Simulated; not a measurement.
# AlAg: equation of state with PBE

Crystal: AlAg.

```
Ag Al
1.0
     2.92639    0.00000    0.00000
    -1.46319    2.53433    0.00000
     0.00000    0.00000    4.42760
Ag Al
1 1
Direct
  0.66667 0.33333 0.00000
  0.00000 0.00000 0.50000
```

The cell comes from a database or a generator and needn't be the stable form of this composition.

* Program: an electronic-structure code
* Task: equation of state
* Functional: PBE
* Potentials or basis: built-in PAW
* Cutoff: 420 eV
* Density cutoff: 1680 eV
* k mesh: 10 × 10 × 6
* Occupations: fermi-dirac, width 0.05 eV
* Spin: no spin polarisation

```
Equilibrium volume                        : 16.90 Å³/atom
Bulk modulus at fixed shape and positions : 94 GPa
Pressure derivative of the bulk modulus   : 5.1
```

Energy against volume, from the lowest point:
```
volume (Å³/atom)  energy (meV/atom)
          15.433              44.03
          15.762              25.21
          16.090              12.00
          16.418               3.78
          16.747               0.00
          17.075               0.17
          17.404               3.82
```

All runs of the series together: 8.3 s on 2 threads of Arm Neoverse V2 (shared host).

Caveat: the cell was scaled at fixed shape and fractional positions, which overstates the stiffness of a crystal with free parameters, most of all of layers and chains.
